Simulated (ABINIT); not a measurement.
# GdO (F-43m) in ABINIT: single point with PBEsol

Aim: the single point of GdO with PBEsol.

All numbers are computed with ABINIT 10.8.3 (patched build); they aren't measurements. Logs are shortened: lines on timing, memory, paths and dates and some standing lists are left out, and cuts for length are marked. The log counts tension as positive stress, the text compression.

### 1 The crystal as given

It takes space group F-43m (No. 216, cubic). The conventional cell has a = 5.400 Å, b = 5.400 Å, c = 5.400 Å, α = 90.00°, β = 90.00°, γ = 90.00°. Around Gd (site symmetry -43m) lie 4 O at 2.34 Å. Around O (site symmetry -43m) lie 4 Gd at 2.34 Å.

### 2 Single point, PBEsol, collinear spin, ferromagnetic start

run.abi reads:

```
# Pseudopotentials
pp_dirpath "./"
pseudos "Gd.GGA_PBE-JTH.xml, O.GGA_PBE-JTH.xml"

# Structure
acell 3*1.0 Angstrom
rprim
     0.0000000000     2.7000000000     2.7000000000
     2.7000000000     0.0000000000     2.7000000000
     2.7000000000     2.7000000000     0.0000000000
ntypat 2
znucl 64 8
natom 2
typat 1 2
xred
     0.0000000000     0.0000000000     0.0000000000
     0.7500000000     0.7500000000     0.7500000000

# Plane-wave basis
ecut 23.0
pawecutdg 45.0
pawxcdev 0

# k points
kptopt 1
ngkpt 9 9 9
nshiftk 1
shiftk 0.0 0.0 0.0

# Exchange and correlation
ixc -116133

# Bands and occupations
nband 21
occopt 3
tsmear 0.00183747

# Spin
nsppol 2
spinat
     0.0000000000     0.0000000000     7.0000000000
     0.0000000000     0.0000000000     0.0000000000

# SCF cycle
nstep 100
tolvrs 1.0e-9

# Output
iomode 3
prtwf 0
prtden 0
prteig 0
prtebands 0
```

Potentials or basis: JTH PAW PBE v2.0.

Started as:

```
$ abinit run.abi > log 2>&1
```

run.abo:

```text
.Version 10.8.3 of ABINIT
 Symmetries : space group F-4 3 m (#216); Bravais cF (face-center cubic)
================================================================================
 Values of the parameters that define the memory need of the present run
     intxc =       0    ionmov =       0      iscf =      17    lmnmax =      32
     lnmax =       8     mgfft =      32  mpssoang =       4    mqgrid =    3001
     natom =       2  nloc_mem =       2    nspden =       2   nspinor =       1
    nsppol =       2      nsym =      24    n1xccc =       1    ntypat =       2
    occopt =       3   xclevel =       2
       mpw =        1420          nfft =       32768          nkpt =          35
 PAW method is used; the additional fine FFT grid is defined by:
   mgfftf=        45    nfftf =     91125
================================================================================
================================================================================

--------------------------------------------------------------------------------
------------- Echo of variables that govern the present computation ------------
--------------------------------------------------------------------------------
 -outvars: echo values of preprocessed input variables --------
            acell      1.8897261259E+00  1.8897261259E+00  1.8897261259E+00 Bohr
              amu      1.57250000E+02  1.59994000E+01
             ecut      2.30000000E+01 Hartree
              ixc     -116133
         kptrlatt        9    0    0      0    9    0      0    0    9
          kptrlen      6.49411745E+01
            natom           2
            nband          21
            ngfft          32      32      32
          ngfftdg          45      45      45
             nkpt          35
           nspden           2
           nsppol           2
            nstep         100
             nsym          24
           ntypat           2
           occopt           3
        pawecutdg      4.50000000E+01 Hartree
         pawxcdev           0
           prtden           0
        prtebands           0
           prteig           0
            prtwf           0
            rprim      0.0000000000E+00  2.7000000000E+00  2.7000000000E+00
                       2.7000000000E+00  0.0000000000E+00  2.7000000000E+00
                       2.7000000000E+00  2.7000000000E+00  0.0000000000E+00
          spgroup         216
           spinat      0.0000000000E+00  0.0000000000E+00  7.0000000000E+00
                       0.0000000000E+00  0.0000000000E+00  0.0000000000E+00
           tolvrs      1.00000000E-09
           tsmear      1.83747000E-03 Hartree
            typat      1  2
           useylm           1
           xangst      0.0000000000E+00  0.0000000000E+00  0.0000000000E+00
                       4.0500000000E+00  4.0500000000E+00  4.0500000000E+00
            xcart      0.0000000000E+00  0.0000000000E+00  0.0000000000E+00
[... 197 lines left out ...]
 length scales=  1.889726125908  1.889726125908  1.889726125908 bohr
              =  1.000000000000  1.000000000000  1.000000000000 angstroms
 Fermi (or HOMO) energy (hartree) =   0.12868   Average Vxc (hartree)=  -0.36627
 Magnetization (Bohr magneton)=  8.43431334E-02
 Total spin up =  1.20421716E+01   Total spin down =  1.19578284E+01
 Eigenvalues (hartree) for nkpt=  35  k points, SPIN UP:
 kpt#   1, nband= 21, wtk=  0.00137, kpt=  0.0000  0.0000  0.0000 (reduced coord)
  -1.44828   -0.63032   -0.63032   -0.63032   -0.56790   -0.06431   -0.06431   -0.06431
   0.06002    0.08287    0.08287    0.08287    0.11606    0.14073    0.14073    0.14073
   0.26580    0.26580    0.34546    0.34546    0.34546
      occupation numbers for kpt#   1
   1.00000    1.00000    1.00000    1.00000    1.00000    1.00000    1.00000    1.00000
   1.00000    1.00000    1.00000    1.00000    0.99896    0.00141    0.00141    0.00141
   0.00000    0.00000    0.00000    0.00000    0.00000
 prteigrs : prtvol=0 or 1, do not print more k-points.

 Eigenvalues (hartree) for nkpt=  35  k points, SPIN DOWN:
 kpt#   1, nband= 21, wtk=  0.00137, kpt=  0.0000  0.0000  0.0000 (reduced coord)
  -1.44223   -0.62731   -0.62731   -0.62731   -0.56963   -0.06685   -0.06685   -0.06685
   0.05459    0.09023    0.09023    0.09023    0.13923    0.13923    0.13923    0.16189
   0.26755    0.26755    0.33327    0.33327    0.33327
      occupation numbers for kpt#   1
   1.00000    1.00000    1.00000    1.00000    1.00000    1.00000    1.00000    1.00000
   1.00000    1.00000    1.00000    1.00000    0.00319    0.00319    0.00319    0.00000
   0.00000    0.00000    0.00000    0.00000    0.00000
 prteigrs : prtvol=0 or 1, do not print more k-points.

--- !EnergyTerms
iteration_state     : {dtset: 1, }
comment             : Components of total free energy in Hartree
kinetic             :  1.91795273516553E+01
hartree             :  3.29643109414879E+01
xc                  : -8.61996260754960E+00
Ewald energy        : -8.93608088967041E+01
psp_core            :  7.92273464104277E+00
local_psp           : -7.77144110736277E+01
PAW spherical_terms : -1.29324781198237E+01
internal            : -1.28561087763519E+02
'-kT*entropy'       : -7.73862441758001E-04
total_energy        : -1.28561861625961E+02
total_energy_eV     : -3.49834647320638E+03
...

--- !EnergyTermsDC
iteration_state     : {dtset: 1, }
comment             : '"Double-counting" decomposition of free energy'
band_energy         : -7.42365191227113E+00
Ewald energy        : -8.93608088967041E+01
psp_core            :  7.92273464104277E+00
xc_dc               : -3.03167560310070E+01
PAW spherical_terms : -9.38260430711651E+00
internal            : -1.28561086506056E+02
'-kT*entropy'       : -7.73862441758001E-04
total_energy_dc     : -1.28561860368498E+02
total_energy_dc_eV  : -3.49834643898907E+03
...

--- !EnergyTermsWithPAWCore
iteration_state     : {dtset: 1, }
comment             : 'Components of total free energy, including PAW core contributions'
Total energy        : -1.13427692882735E+04
Total energy DC     : -1.13427692870160E+04
Total energy (eV)   : -3.08652476202261E+05
Total energy DC (eV): -3.08652476168044E+05
...

 Cartesian components of stress tensor (hartree/bohr^3)
  sigma(1 1)=  1.64647762E-04  sigma(3 2)=  0.00000000E+00
  sigma(2 2)=  1.64647762E-04  sigma(3 1)=  0.00000000E+00
  sigma(3 3)=  1.64647762E-04  sigma(2 1)=  0.00000000E+00

-Cartesian components of stress tensor (GPa)         [Pressure= -4.8441E+00 GPa]
- sigma(1 1)=  4.84410441E+00  sigma(3 2)=  0.00000000E+00
- sigma(2 2)=  4.84410441E+00  sigma(3 1)=  0.00000000E+00
- sigma(3 3)=  4.84410441E+00  sigma(2 1)=  0.00000000E+00

== END DATASET(S) ==============================================================
================================================================================

 -outvars: echo values of variables after computation  --------
            acell      1.8897261259E+00  1.8897261259E+00  1.8897261259E+00 Bohr
           etotal     -1.2856186037E+02
            fcart     -0.0000000000E+00 -0.0000000000E+00 -0.0000000000E+00
                      -0.0000000000E+00 -0.0000000000E+00 -0.0000000000E+00
            rprim      0.0000000000E+00  2.7000000000E+00  2.7000000000E+00
                       2.7000000000E+00  0.0000000000E+00  2.7000000000E+00
                       2.7000000000E+00  2.7000000000E+00  0.0000000000E+00
           strten      1.6464776239E-04  1.6464776239E-04  1.6464776239E-04
                       0.0000000000E+00  0.0000000000E+00  0.0000000000E+00
           xangst      0.0000000000E+00  0.0000000000E+00  0.0000000000E+00
                       4.0500000000E+00  4.0500000000E+00  4.0500000000E+00
             xred      0.0000000000E+00  0.0000000000E+00  0.0000000000E+00
                       7.5000000000E-01  7.5000000000E-01  7.5000000000E-01
 Calculation completed.
```

Run time: 6 min. Hardware: 1 thread of Arm Neoverse V1, shared host; peak memory 0.2 GiB.

What came out:

```
Free energy                                           : -3498.3464 eV
Pressure                                              : -4.8 GPa
Band gap on the k mesh                                : none (metal or under the smearing width)
Net moment                                            : 0.08 μB per cell
Site moments                                          : Gd +0.43; O -0.02 μB
Valence electrons inside the program's atomic spheres : Gd 15.59; O 4.51
```

Caveat: the PAW data sets were made with another functional, which shifts forces and pressure a little; spin-orbit coupling is left out, which moves the levels of the heavy elements; the moment fell far below its start of 7 μB, so a state of higher moment may lie lower in energy; without U or exact exchange the f levels are misplaced, which can close gaps and shift moments and volumes.
